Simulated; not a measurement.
# As2: one molecule under many settings

How do the results and run time of As2 respond when the settings are drawn wide?

Program: an electronic-structure code, Gaussian basis. Level of theory: the settings change from run to run. These are calculated values, not measurements.

**1. The relaxed structure**

The structure was relaxed beforehand with PBE0-D4 in a triple-zeta def2 set.

SMILES `[As]#[As]`, 2 atoms, charge 0, spin multiplicity 1.

Atoms are counted from 1 here; the program's logs count them from 0.

Bond lengths: As1–As2 2.089 Å.

**2. revPBE0/def2-TZVP**

Set apart from the defaults: unrestricted orbitals, atoms shaken by 0.08 Å, high accuracy.

The input, in.yaml:

```yaml
crystal:
  periodic: [false, false, false]
  atoms:
    - {symbol: As, position_ang: [0.112066, 0.025712, 0.008317]}
    - {symbol: As, position_ang: [-0.028184, -0.086605, 2.160927]}
basis:
  gaussian: {orbitals: def2-TZVP}
magnetization: {spin_polarized: true, initial_magnetization: 0}
hamiltonian: {xc: {name: revPBE0}}
accuracy: high
output: {forces: true}
```

On the command line:

```bash
> dft run in.yaml --threads 4 --pin off --events-out ev --progress --plain --max-ram 10444MiB
```

The log of the run:

```text
Functional definition: revPBE0
  name "revPBE0"
  cite "Zhang & Yang, Phys. Rev. Lett. 80, 890 (1998) doi:10.1103/PhysRevLett.80.890"
  cite "Adamo & Barone, J. Chem. Phys. 110, 6158 (1999) doi:10.1063/1.478522"
  cite "Perdew, Burke & Ernzerhof, Phys. Rev. Lett. 77, 3865 (1996) doi:10.1103/PhysRevLett.77.3865"
  parameter a = 0.25
  parameter kappa = 1.245
  parameter beta = 0.06672455060314922
  exchange = (1 - a)*pbe_x(kappa = kappa, mu = beta*pi^2/3) + a*exact_x
  correlation = pbe_c(beta = beta)
1218 factors; integrals over basis functions are off by at most 4.6e-9 eV
mean field evaluation 1: about -121674.0634 eV, gradient 9.0e0 eV
mean field evaluation 2: about -121674.1927 eV, gradient 5.9e0 eV
mean field evaluation 4: about -121674.3274 eV, gradient 4.4e-1 eV
mean field evaluation 8: about -121674.3666 eV, gradient 1.8e-3 eV
mean field evaluation 16: about -121674.3666 eV, gradient 1.0e-6 eV
mean field evaluation 32: about -121674.3666 eV, gradient 2.8e-8 eV
mean field -121674.36663427 eV, -4471.4504999616 hartree, gradient 2.8e-8 eV, S^2 0.000000; 2 other end points of the search recorded, 0 dependent functions left out
the calculation of the forces begins
reference -121674.36663602 eV, -4471.4505000258 hartree; 33, 33 occupied and 63, 63 virtual orbitals, 1218 factors
Total energy: -121674.36663602 eV, -4471.4505000258 hartree
Atom 0 at     0.112066     0.025712     0.008317 Å, force    -0.112141    -0.089806     1.721178 eV/Å
Atom 1 at    -0.028184    -0.086605     2.160927 Å, force     0.112141     0.089806    -1.721178 eV/Å
Dipole moment:    -0.000000     0.000000     0.000000 e Å
```

It took 4.7 s on 4 threads of Arm Neoverse V2, shared host; peak memory 0.4 GiB.

Largest force 1.727 eV/Å, dipole 0.00 D, ⟨S²⟩ 0.000.

**3. BLYP/def2-TZVP**

The input, in.yaml:

```yaml
crystal:
  periodic: [false, false, false]
  atoms:
    - {symbol: As, position_ang: [-0.000000, 0.000000, 0.002497]}
    - {symbol: As, position_ang: [0.000000, -0.000000, 2.091473]}
basis:
  gaussian: {orbitals: def2-TZVP}
hamiltonian: {xc: {name: BLYP}}
output: {forces: true}
```

Launched as before.

The log of the run:

```text
Functional definition: BLYP
  name "BLYP"
  cite "Becke, Phys. Rev. A 38, 3098 (1988) doi:10.1103/PhysRevA.38.3098"
  cite "Lee, Yang & Parr, Phys. Rev. B 37, 785 (1988) doi:10.1103/PhysRevB.37.785"
  parameter beta = 0.0042
  parameter a = 0.04918
  parameter b = 0.132
  parameter c = 0.2533
  parameter d = 0.349
  exchange = b88_x(beta = beta)
  correlation = lyp_c(a = a, b = b, c = c, d = d)
746 factors; their error is unknown
mean field evaluation 1: about -121685.1099 eV, gradient 2.3e1 eV
mean field evaluation 2: about -121685.2263 eV, gradient 1.9e1 eV
mean field evaluation 4: about -121685.8897 eV, gradient 4.8e-1 eV
mean field evaluation 8: about -121685.8798 eV, gradient 2.3e-2 eV
mean field -121685.87980849 eV, -4471.8736013102 hartree, gradient 2.4e-5 eV, S^2 0.000000; 0 other end points of the search recorded, 0 dependent functions left out
the calculation of the forces begins
reference -121685.88004926 eV, -4471.8736101585 hartree; 33, 33 occupied and 63, 63 virtual orbitals, 746 factors
Total energy: -121685.88004926 eV, -4471.8736101585 hartree
Atom 0 at    -0.000000     0.000000     0.002497 Å, force     0.000000    -0.000000    -1.198366 eV/Å
Atom 1 at     0.000000    -0.000000     2.091473 Å, force     0.000000     0.000000     1.198366 eV/Å
Dipole moment:     0.000000    -0.000000    -0.000000 e Å
```

Wall time 0.45 s (4 threads of Arm Neoverse V2, shared host).

Largest force 1.198 eV/Å, dipole 0.00 D.

**4. revPBE/aug-pcseg-2**

Set apart from the defaults: high accuracy.

in.yaml: that of step 3 with these lines changed.

```diff
@@ -6,4 +6,5 @@
 basis:
-  gaussian: {orbitals: def2-TZVP}
-hamiltonian: {xc: {name: BLYP}}
+  gaussian: {orbitals: aug-pcseg-2}
+hamiltonian: {xc: {name: revPBE}}
+accuracy: high
 output: {forces: true}
```

Same command.

The log of the run:

```text
Functional definition: revPBE
  name "revPBE"
  cite "Zhang & Yang, Phys. Rev. Lett. 80, 890 (1998) doi:10.1103/PhysRevLett.80.890"
  cite "Perdew, Burke & Ernzerhof, Phys. Rev. Lett. 77, 3865 (1996) doi:10.1103/PhysRevLett.77.3865"
  parameter kappa = 1.245
  parameter beta = 0.06672455060314922
  exchange = pbe_x(kappa = kappa, mu = beta*pi^2/3)
  correlation = pbe_c(beta = beta)
1490 factors; integrals over basis functions are off by at most 4.8e-9 eV
mean field evaluation 1: about -121675.0544 eV, gradient 1.9e1 eV
mean field evaluation 2: about -121675.1023 eV, gradient 1.6e1 eV
mean field evaluation 4: about -121675.9407 eV, gradient 3.7e-1 eV
mean field evaluation 8: about -121675.9350 eV, gradient 1.2e-2 eV
mean field evaluation 16: about -121675.9350 eV, gradient 1.1e-6 eV
mean field -121675.93502003 eV, -4471.5081370750 hartree, gradient 1.1e-8 eV, S^2 0.000000; 0 other end points of the search recorded, 0 dependent functions left out
the calculation of the forces begins
reference -121675.93502596 eV, -4471.5081372931 hartree; 33, 33 occupied and 85, 85 virtual orbitals, 1490 factors
Total energy: -121675.93502596 eV, -4471.5081372931 hartree
Atom 0 at    -0.000000     0.000000     0.002497 Å, force     0.000000     0.000000    -1.018210 eV/Å
Atom 1 at     0.000000    -0.000000     2.091473 Å, force     0.000000     0.000000     1.018210 eV/Å
Dipole moment:    -0.000000     0.000000    -0.000000 e Å
```

Run time: 2.7 s. Hardware: 4 threads of Arm Neoverse V2, shared host.

Largest force 1.018 eV/Å, dipole 0.00 D.

**5. r2SCANh/def2-TZVPP**

This run has a grid of angular degree 47, D3(BJ) dispersion.

The input, in.yaml:

```yaml
crystal:
  periodic: [false, false, false]
  atoms:
    - {symbol: As, position_ang: [-0.000000, 0.000000, 0.002497]}
    - {symbol: As, position_ang: [0.000000, -0.000000, 2.091473]}
basis:
  gaussian: {orbitals: def2-TZVPP, final_grid: {core_spheres: 20, valence_spheres: 16, degree: 47}}
hamiltonian: {xc: {name: r2SCANh}, dispersion: d3bj}
```

Launched as before.

The log of the run:

```text
Warning: the engine holds no damping parameters fitted to this dispersion correction and functional, so the run takes those fitted to r2scanh beside the three-body term, which d3bj leaves out (hamiltonian.dispersion, under Limitations)
Functional definition: r2SCANh
  name "r2SCANh"
  cite "Bursch, Neugebauer, Ehlert & Grimme, J. Chem. Phys. 156, 134105 (2022) doi:10.1063/5.0086040"
  cite "Furness, Kaplan, Ning, Perdew & Sun, J. Phys. Chem. Lett. 11, 8208 (2020) doi:10.1021/acs.jpclett.0c02405"
  cite "Furness, Kaplan, Ning, Perdew & Sun, J. Phys. Chem. Lett. 11, 9248 (2020) doi:10.1021/acs.jpclett.0c03077"
  parent r2scan
  parameter a = 0.1
  parameter k0 = 0.174
  parameter k1 = 0.065
  parameter a1 = 4.9479
  exchange = (1 - a)*r2scan_x(k0 = k0, k1 = k1, a1 = a1) + a*exact_x
  correlation = r2scan_c
770 factors; their error is unknown
mean field evaluation 1: about -121681.3861 eV, gradient 1.4e1 eV
mean field evaluation 2: about -121681.5330 eV, gradient 9.7e0 eV
mean field evaluation 4: about -121681.7690 eV, gradient 3.2e-1 eV
mean field evaluation 8: about -121681.9657 eV, gradient 6.4e-3 eV
mean field -121681.96574939 eV, -4471.7297622914 hartree, gradient 3.8e-5 eV, S^2 0.000000; 0 other end points of the search recorded, 0 dependent functions left out
reference -121681.96575507 eV, -4471.7297625001 hartree; 33, 33 occupied and 63, 63 virtual orbitals, 770 factors
Total energy: -121681.97819978 eV, -4471.7302198349 hartree
```

Wall time 1.6 s (4 threads of Arm Neoverse V2, shared host).

**6. wB97/def2-mTZVPP**

Options: charge +1, multiplicity 2, high accuracy.

The input, in.yaml:

```yaml
crystal:
  periodic: [false, false, false]
  atoms:
    - {symbol: As, position_ang: [-0.000000, 0.000000, 0.002497]}
    - {symbol: As, position_ang: [0.000000, -0.000000, 2.091473]}
basis:
  gaussian: {orbitals: def2-mTZVPP}
total_charge: 1
magnetization: {spin_polarized: true, initial_magnetization: 1}
hamiltonian: {xc: {name: wB97}}
accuracy: high
output: {forces: true}
```

Same command.

The log of the run:

```text
Functional definition: wB97
  name "wB97"
  cite "Chai & Head-Gordon, J. Chem. Phys. 128, 084106 (2008) doi:10.1063/1.2834918"
  cite "Becke, J. Chem. Phys. 107, 8554 (1997) doi:10.1063/1.475007"
  parameter omega = 0.4/bohr
  parameter cx1 = 1.13116
  parameter cx2 = -2.74915
  parameter cx3 = 12.0900
  parameter cx4 = -5.71642
  parameter css1 = -2.55352
  parameter css2 = 11.8926
  parameter css3 = -26.9452
  parameter css4 = 17.0927
  parameter cos1 = 3.99051
  parameter cos2 = -17.0066
  parameter cos3 = 1.07292
  parameter cos4 = 8.88211
  # The coefficients of nought are those of the uniform gas.
  exchange = spin_sum(e_x_unif_sr(omega)*poly(b97_u_x, 1, cx1, cx2, cx3, cx4)) + exact_x_lr(omega)
  correlation = spin_sum(e_c_pw_same_spin*poly(b97_u_same, 1, css1, css2, css3, css4))
      + integral(e_c_pw_opposite_spin*poly(b97_u_opposite, 1, cos1, cos2, cos3, cos4))
1053 factors; integrals over basis functions are off by at most 4.5e-9 eV
274 factors; integrals over basis functions are off by at most 1.7e-9 eV
mean field evaluation 1: about -121679.6311 eV, gradient 8.9e0 eV
mean field evaluation 2: about -121680.0513 eV, gradient 3.5e0 eV
mean field evaluation 4: about -121680.1153 eV, gradient 4.0e-1 eV
mean field evaluation 8: about -121680.1259 eV, gradient 3.8e-3 eV
mean field evaluation 16: about -121680.1259 eV, gradient 3.0e-6 eV
mean field evaluation 32: about -121680.7742 eV, gradient 1.2e-2 eV
mean field -121680.77418994 eV, -4471.6859732893 hartree, gradient 2.0e-8 eV, S^2 0.751262; 4 other end points of the search recorded, 0 dependent functions left out
the calculation of the forces begins
reference -121680.77418950 eV, -4471.6859732730 hartree; 33, 32 occupied and 39, 40 virtual orbitals, 1053 factors
Total energy: -121680.77418950 eV, -4471.6859732730 hartree
Atom 0 at    -0.000000     0.000000     0.002497 Å, force    -0.000000    -0.000000    -1.719595 eV/Å
Atom 1 at     0.000000    -0.000000     2.091473 Å, force     0.000000     0.000000     1.719595 eV/Å
Dipole moment:    -0.000000    -0.000000    -0.000000 e Å
```

It took 20 s on 4 threads of Arm Neoverse V2, shared host; peak memory 0.44 GiB.

Largest force 1.720 eV/Å, ⟨S²⟩ 0.751.

**7. SVWN5/ANO-RCC-VTZP**

Options: a point charge of 1.00 e beside it.

The input, in.yaml:

```yaml
crystal:
  periodic: [false, false, false]
  atoms:
    - {symbol: As, position_ang: [-0.000000, 0.000000, 0.002497]}
    - {symbol: As, position_ang: [0.000000, -0.000000, 2.091473]}
basis:
  gaussian: {orbitals: ANO-RCC-VTZP, point_charges: [{charge: 1.00, position_ang: [4.299, 0.481, -0.082]}]}
hamiltonian: {xc: {name: SVWN5}}
output: {forces: true}
```

Same command.

The log of the run:

```text
Functional definition: SVWN5
  name "SVWN5"
  cite "Dirac, Proc. Camb. Phil. Soc. 26, 376 (1930) doi:10.1017/S0305004100016108"
  cite "Slater, Phys. Rev. 81, 385 (1951) doi:10.1103/PhysRev.81.385"
  cite "Vosko, Wilk & Nusair, Can. J. Phys. 58, 1200 (1980) doi:10.1139/p80-159"
  exchange = slater_x
  correlation = vwn5_c
872 factors; their error is unknown
mean field evaluation 1: about -122851.8747 eV, gradient 2.1e1 eV
mean field evaluation 2: about -122846.9159 eV, gradient 4.1e1 eV
mean field evaluation 4: about -122853.1458 eV, gradient 3.0e0 eV
mean field evaluation 8: about -122853.0790 eV, gradient 9.6e-2 eV
mean field -122853.07901948 eV, -4514.7673811581 hartree, gradient 6.1e-5 eV, S^2 0.000000; 0 other end points of the search recorded, 0 dependent functions left out
the calculation of the forces begins
reference -122853.07905973 eV, -4514.7673826373 hartree; 33, 33 occupied and 53, 53 virtual orbitals, 872 factors
Total energy: -122853.07905973 eV, -4514.7673826373 hartree
Relativity: scalar
Atom 0 at    -0.000000     0.000000     0.002497 Å, force     0.098507     0.011022    -0.144659 eV/Å
Atom 1 at     0.000000    -0.000000     2.091473 Å, force     0.044141     0.004939     0.120405 eV/Å
Dipole moment:    -0.310408    -0.034730     0.157101 e Å
```

It took 0.95 s on 4 threads of Arm Neoverse V2, shared host.

Largest force 0.175 eV/Å, dipole 1.68 D.

**8. wPBEh/pcseg-2**

Set apart from the defaults: charge +1, multiplicity 2, density fitting with def2-universal-jkfit, finite nuclei, high accuracy.

The input, in.yaml:

```yaml
crystal:
  periodic: [false, false, false]
  atoms:
    - {symbol: As, position_ang: [-0.000000, 0.000000, 0.002497]}
    - {symbol: As, position_ang: [0.000000, -0.000000, 2.091473]}
basis:
  gaussian: {orbitals: pcseg-2, fitting: {mean_field: def2-universal-jkfit}, nuclear_model: gaussian}
total_charge: 1
magnetization: {spin_polarized: true, initial_magnetization: 1}
hamiltonian: {xc: {name: wPBEh}}
accuracy: high
```

Same command.

The log of the run:

```text
Functional definition: wPBEh
  name "wPBEh"
  cite "Heyd, Scuseria & Ernzerhof, J. Chem. Phys. 118, 8207 (2003) doi:10.1063/1.1564060"
  cite "Krukau, Vydrov, Izmaylov & Scuseria, J. Chem. Phys. 125, 224106 (2006) doi:10.1063/1.2404663"
  cite "Heyd & Scuseria, J. Chem. Phys. 120, 7274 (2004) doi:10.1063/1.1668634"
  cite "Ernzerhof & Perdew, J. Chem. Phys. 109, 3313 (1998) doi:10.1063/1.476928"
  cite "Perdew, Burke & Ernzerhof, Phys. Rev. Lett. 77, 3865 (1996) doi:10.1103/PhysRevLett.77.3865"
  parent pbe
  parameter a = 0.25
  parameter omega = 0.11/bohr
  exchange = wpbe_x - a*pbe_x_sr(omega) + a*exact_x_sr(omega)
  correlation = pbe_c
532 factors; integrals over basis functions are off by at most 2.5e-1 eV
532 factors; integrals over basis functions are off by at most 1.2e-9 eV
mean field evaluation 1: about -121658.3109 eV, gradient 1.3e1 eV
mean field evaluation 2: about -121658.8017 eV, gradient 1.0e1 eV
mean field evaluation 4: about -121659.3275 eV, gradient 2.3e-1 eV
mean field evaluation 8: about -121659.3249 eV, gradient 8.7e-4 eV
mean field evaluation 16: about -121659.3249 eV, gradient 2.7e-7 eV
mean field evaluation 32: about -121658.9208 eV, gradient 4.0e-4 eV
mean field -121659.32492559 eV, -4470.8977273630 hartree, gradient 1.1e-8 eV, S^2 0.752258; 7 other end points of the search recorded, 0 dependent functions left out
reference -121659.32492808 eV, -4470.8977274546 hartree; 33, 32 occupied and 53, 54 virtual orbitals, 532 factors
Total energy: -121659.32492808 eV, -4470.8977274546 hartree
```

Wall time 5 s (4 threads of Arm Neoverse V2, shared host); peak memory 0.35 GiB.

⟨S²⟩ 0.752.

**9. RPBE/STO-3G**

Options: D4 dispersion, relativity set to none.

The input, in.yaml:

```yaml
crystal:
  periodic: [false, false, false]
  atoms:
    - {symbol: As, position_ang: [-0.000000, 0.000000, 0.002497]}
    - {symbol: As, position_ang: [0.000000, -0.000000, 2.091473]}
basis:
  gaussian: {orbitals: STO-3G}
hamiltonian: {xc: {name: RPBE}, dispersion: d4, pseudopotentials: {relativity: none}}
output: {forces: true}
```

Launched as before.

The log of the run:

```text
Functional definition: RPBE
  name "RPBE"
  cite "Hammer, Hansen & Nørskov, Phys. Rev. B 59, 7413 (1999) doi:10.1103/PhysRevB.59.7413"
  cite "Perdew, Burke & Ernzerhof, Phys. Rev. Lett. 77, 3865 (1996) doi:10.1103/PhysRevLett.77.3865"
  parameter kappa = 0.804
  parameter beta = 0.06672455060314922
  exchange = rpbe_x(kappa = kappa, mu = beta*pi^2/3)
  correlation = pbe_c(beta = beta)
350 factors; integrals over basis functions are off by at most 1.0e-5 eV
mean field evaluation 1: about -120299.3867 eV, gradient 4.0e0 eV
mean field evaluation 2: about -120299.4657 eV, gradient 8.7e-1 eV
mean field evaluation 4: about -120299.4614 eV, gradient 2.6e-2 eV
mean field evaluation 8: about -120299.4614 eV, gradient 4.1e-5 eV
mean field -120299.46144353 eV, -4420.9236661460 hartree, gradient 1.8e-5 eV, S^2 0.000000; 0 other end points of the search recorded, 0 dependent functions left out
the calculation of the forces begins
reference -120299.46145599 eV, -4420.9236666041 hartree; 33, 33 occupied and 3, 3 virtual orbitals, 350 factors
Total energy: -120299.61074103 eV, -4420.9291527280 hartree
Atom 0 at    -0.000000     0.000000     0.002497 Å, force     0.000000     0.000000     2.390074 eV/Å
Atom 1 at     0.000000    -0.000000     2.091473 Å, force    -0.000000    -0.000000    -2.390074 eV/Å
Dipole moment:     0.000000    -0.000000    -0.000000 e Å
```

It took 0.2 s on 4 threads of Arm Neoverse V2, shared host.

Largest force 2.390 eV/Å, dipole 0.00 D.

**10. r2SCAN/def2-TZVPD**

Options: unrestricted orbitals, atoms shaken by 0.03 Å, density fitting with cc-pVTZ-jkfit, D3(BJ) dispersion.

The input, in.yaml:

```yaml
crystal:
  periodic: [false, false, false]
  atoms:
    - {symbol: As, position_ang: [-0.022744, -0.039115, -0.000783]}
    - {symbol: As, position_ang: [0.033781, -0.044424, 2.116521]}
basis:
  gaussian: {orbitals: def2-TZVPD, fitting: {mean_field: cc-pVTZ-jkfit}}
magnetization: {spin_polarized: true, initial_magnetization: 0}
hamiltonian: {xc: {name: r2SCAN}, dispersion: d3bj}
output: {forces: true}
```

The command is unchanged.

The log of the run:

```text
Warning: the engine holds no damping parameters fitted to this dispersion correction and functional, so the run takes those fitted to r2scan beside the three-body term, which d3bj leaves out (hamiltonian.dispersion, under Limitations)
Functional definition: r2SCAN
  name "r2SCAN"
  cite "Furness, Kaplan, Ning, Perdew & Sun, J. Phys. Chem. Lett. 11, 8208 (2020) doi:10.1021/acs.jpclett.0c02405"
  cite "Furness, Kaplan, Ning, Perdew & Sun, J. Phys. Chem. Lett. 11, 9248 (2020) doi:10.1021/acs.jpclett.0c03077"
  parent r2scan
  parameter k0 = 0.174
  parameter k1 = 0.065
  parameter a1 = 4.9479
  exchange = r2scan_x(k0 = k0, k1 = k1, a1 = a1)
  correlation = r2scan_c
414 factors; integrals over basis functions are off by at most 2.9e-1 eV
mean field evaluation 1: about -121681.8714 eV, gradient 1.1e1 eV
mean field evaluation 2: about -121681.9934 eV, gradient 8.6e0 eV
mean field evaluation 4: about -121682.3527 eV, gradient 2.6e-1 eV
mean field evaluation 8: about -121682.3512 eV, gradient 8.0e-4 eV
mean field evaluation 16: about -121681.3478 eV, gradient 4.6e0 eV
mean field -121682.35122062 eV, -4471.7439280977 hartree, gradient 2.6e-5 eV, S^2 0.000000; 2 other end points of the search recorded, 0 dependent functions left out
the calculation of the forces begins
reference -121682.35122973 eV, -4471.7439284327 hartree; 33, 33 occupied and 75, 75 virtual orbitals, 414 factors
Total energy: -121682.36178316 eV, -4471.7443162639 hartree
Atom 0 at    -0.022744    -0.039115    -0.000783 Å, force     0.017401    -0.001634     0.651802 eV/Å
Atom 1 at     0.033781    -0.044424     2.116521 Å, force    -0.017401     0.001634    -0.651802 eV/Å
Dipole moment:     0.000000     0.000000     0.000000 e Å
```

Run time: 2.1 s. Hardware: 4 threads of Arm Neoverse V2, shared host.

Largest force 0.652 eV/Å, dipole 0.00 D, ⟨S²⟩ 0.000.

**11. The runs in one table**

```tsv
level	charge	multiplicity	geometry	functions	energy (eV)	time
revPBE0/def2-TZVP	0	1	shaken	96	-121674.367	4.7 s
BLYP/def2-TZVP	0	1	relaxed	96	-121685.880	0.45 s
revPBE/aug-pcseg-2	0	1	relaxed	118	-121675.935	2.7 s
r2SCANh/def2-TZVPP	0	1	relaxed	96	-121681.978	1.6 s
wB97/def2-mTZVPP	1	2	relaxed	72	-121680.774	20 s
SVWN5/ANO-RCC-VTZP	0	1	relaxed, point charge	86	-122853.079	0.95 s
wPBEh/pcseg-2	1	2	relaxed	86	-121659.325	5 s
RPBE/STO-3G	0	1	relaxed	36	-120299.611	0.2 s
r2SCAN/def2-TZVPD	0	1	shaken	108	-121682.362	2.1 s
```

**12. What came out**

| quantity | value |
| --- | --- |
| runs | 9 |
| quickest | RPBE/STO-3G, 0.2 s |
| slowest | wB97/def2-mTZVPP, 20 s |
| spread of total energies, same state and geometry | 1386.3 eV |
| dipole, same state and geometry | 0.00 to 0.00 D |

In words: wB97/def2-mTZVPP took 100 times as long as RPBE/STO-3G. The jobs differ in tasks and options as well as level. At the PBE0-D4/def2-TZVP geometry and in the same state, runs without warnings or point charges leave forces up to 2.39 eV/Å (RPBE/STO-3G).
